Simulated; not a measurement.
# Ionisation of Ti⁺: one atom, several choices of relativity

How much does the choice of relativity matter for taking an electron from Ti⁺? Both Ti⁺ ([Ar] 3d2 4s1) and Ti²⁺ ([Ar] 3d2) are run for each choice.

Program: a radial shooting solver on a logarithmic mesh, Libxc functionals. Level of theory: Kohn-Sham, LDA (Slater exchange, Perdew-Wang correlation), spin-unpolarised, spherical densities. These are calculated values, not measurements, unless marked.

### 1 What is computed

* element: titanium (Z = 22)
* charge: +1
* electrons: 21
* configuration: [Ar] 3d2 4s1
* ion: Ti²⁺, [Ar] 3d2
* choices: non-relativistic; scalar-relativistic; Dirac, 2j+1 shares; Dirac, low j first; scalar-relativistic, finite nucleus; Dirac, 2j+1 shares, finite nucleus; Dirac, c × 1.5; Dirac, c × 100; Dirac, c × 2

### 2 non-relativistic: Ti⁺

Settings of this run:

```text
Z 22
configuration [Ar] 3d2 4s1
relativity non-relativistic
functional lda,pw
spin unpolarised
nucleus point
```

### 3 non-relativistic: Ti²⁺

Settings of this run:

```text
Z 22
configuration [Ar] 3d2
relativity non-relativistic
functional lda,pw
spin unpolarised
nucleus point
```

### 4 scalar-relativistic: Ti⁺

Settings of this run:

```text
Z 22
configuration [Ar] 3d2 4s1
relativity scalar-relativistic
functional lda,pw
spin unpolarised
nucleus point
c 137.035999084
```

### 5 scalar-relativistic: Ti²⁺

Settings of this run:

```text
Z 22
configuration [Ar] 3d2
relativity scalar-relativistic
functional lda,pw
spin unpolarised
nucleus point
c 137.035999084
```

### 6 Dirac, 2j+1 shares: Ti⁺

Settings of this run:

```text
Z 22
configuration [Ar] 3d2 4s1
relativity Dirac
functional lda,pw
spin unpolarised
j_filling average
nucleus point
c 137.035999084
```

### 7 Dirac, 2j+1 shares: Ti²⁺

Changes since step 6:

```diff
@@ -1,3 +1,3 @@
 Z 22
-configuration [Ar] 3d2 4s1
+configuration [Ar] 3d2
 relativity Dirac
```

### 8 Dirac, low j first: Ti⁺

Settings of this run:

```text
Z 22
configuration [Ar] 3d2 4s1
relativity Dirac
functional lda,pw
spin unpolarised
j_filling energy
nucleus point
c 137.035999084
```

### 9 Dirac, low j first: Ti²⁺

Changes since step 8:

```diff
@@ -1,3 +1,3 @@
 Z 22
-configuration [Ar] 3d2 4s1
+configuration [Ar] 3d2
 relativity Dirac
```

### 10 scalar-relativistic, finite nucleus: Ti⁺

Settings of this run:

```text
Z 22
configuration [Ar] 3d2 4s1
relativity scalar-relativistic
functional lda,pw
spin unpolarised
nucleus finite rms 3.5921 fm
c 137.035999084
```

### 11 scalar-relativistic, finite nucleus: Ti²⁺

Changes since step 10:

```diff
@@ -1,3 +1,3 @@
 Z 22
-configuration [Ar] 3d2 4s1
+configuration [Ar] 3d2
 relativity scalar-relativistic
```

### 12 Dirac, 2j+1 shares, finite nucleus: Ti⁺

Settings of this run:

```text
Z 22
configuration [Ar] 3d2 4s1
relativity Dirac
functional lda,pw
spin unpolarised
j_filling average
nucleus finite rms 3.5921 fm
c 137.035999084
```

### 13 Dirac, 2j+1 shares, finite nucleus: Ti²⁺

Changes since step 12:

```diff
@@ -1,3 +1,3 @@
 Z 22
-configuration [Ar] 3d2 4s1
+configuration [Ar] 3d2
 relativity Dirac
```

### 14 Dirac, c × 1.5: Ti⁺

Settings of this run:

```text
Z 22
configuration [Ar] 3d2 4s1
relativity Dirac
functional lda,pw
spin unpolarised
j_filling average
nucleus point
c 205.554
```

### 15 Dirac, c × 1.5: Ti²⁺

Changes since step 14:

```diff
@@ -1,3 +1,3 @@
 Z 22
-configuration [Ar] 3d2 4s1
+configuration [Ar] 3d2
 relativity Dirac
```

### 16 Dirac, c × 100: Ti⁺

Settings of this run:

```text
Z 22
configuration [Ar] 3d2 4s1
relativity Dirac
functional lda,pw
spin unpolarised
j_filling average
nucleus point
c 13703.59991
```

### 17 Dirac, c × 100: Ti²⁺

Changes since step 16:

```diff
@@ -1,3 +1,3 @@
 Z 22
-configuration [Ar] 3d2 4s1
+configuration [Ar] 3d2
 relativity Dirac
```

### 18 Dirac, c × 2: Ti⁺

Settings of this run:

```text
Z 22
configuration [Ar] 3d2 4s1
relativity Dirac
functional lda,pw
spin unpolarised
j_filling average
nucleus point
c 274.072
```

### 19 Dirac, c × 2: Ti²⁺

Changes since step 18:

```diff
@@ -1,3 +1,3 @@
 Z 22
-configuration [Ar] 3d2 4s1
+configuration [Ar] 3d2
 relativity Dirac
```

Before running it: what results should come out? Wanted: for each run, relativity; E(Ti⁺); Δ-SCF; −ε(HOMO); <r> HOMO; error.

As calculated:

```tsv
relativity	E(Ti⁺) (hartree)	Δ-SCF (eV)	−ε(HOMO) (eV)	<r> HOMO (bohr)	error (eV)
non-relativistic	-846.99490	13.691	10.513	3.178	+0.12
scalar-relativistic	-851.44795	13.793	10.594	3.158	+0.22
Dirac, 2j+1 shares	-851.45648	13.793	10.593	3.159	+0.22
Dirac, low j first	-851.45864	13.789	10.590	3.159	+0.21
scalar-relativistic, finite nucleus	-851.44614	13.793	10.594	3.158	+0.22
Dirac, 2j+1 shares, finite nucleus	-851.45467	13.793	10.593	3.159	+0.22
Dirac, c × 1.5	-848.96397	13.736	10.548	3.170	+0.16
Dirac, c × 100	-846.99534	13.691	10.513	3.178	+0.12
Dirac, c × 2	-848.09980	13.716	10.532	3.174	+0.14
```

**Reading.** The NIST Atomic Spectra Database lists 13.576 eV (measured). Nearest is non-relativistic (+0.12 eV off), farthest scalar-relativistic (+0.22 eV). A non-relativistic run comes nearest only by cancelling errors. Runs with a scaled speed of light are not ranked. The ionisation energies span 0.10 eV, the total energies of Ti⁺ 121 eV (scaled speeds of light included): most of the change in the total cancels in the difference. From the non-relativistic level to Dirac, 2j+1 shares, finite nucleus the 1s level goes from -4831.4 to -4862.7 eV and the ionisation energy moves by +0.10 eV. Levels marked c × scale the speed of light and are no model of nature. Spin polarisation and multiplet splitting of open shells are left out at every level.

**Sources of the measured values.**

From NIST Atomic Spectra Database: ionisation energy of Ti⁺ 13.5755 ± 0.0025 eV.

Timing: 18 timed runs behind this took 0.06 to 0.09 s of wall time each (median 0.08 s), on one thread (processor not recorded).
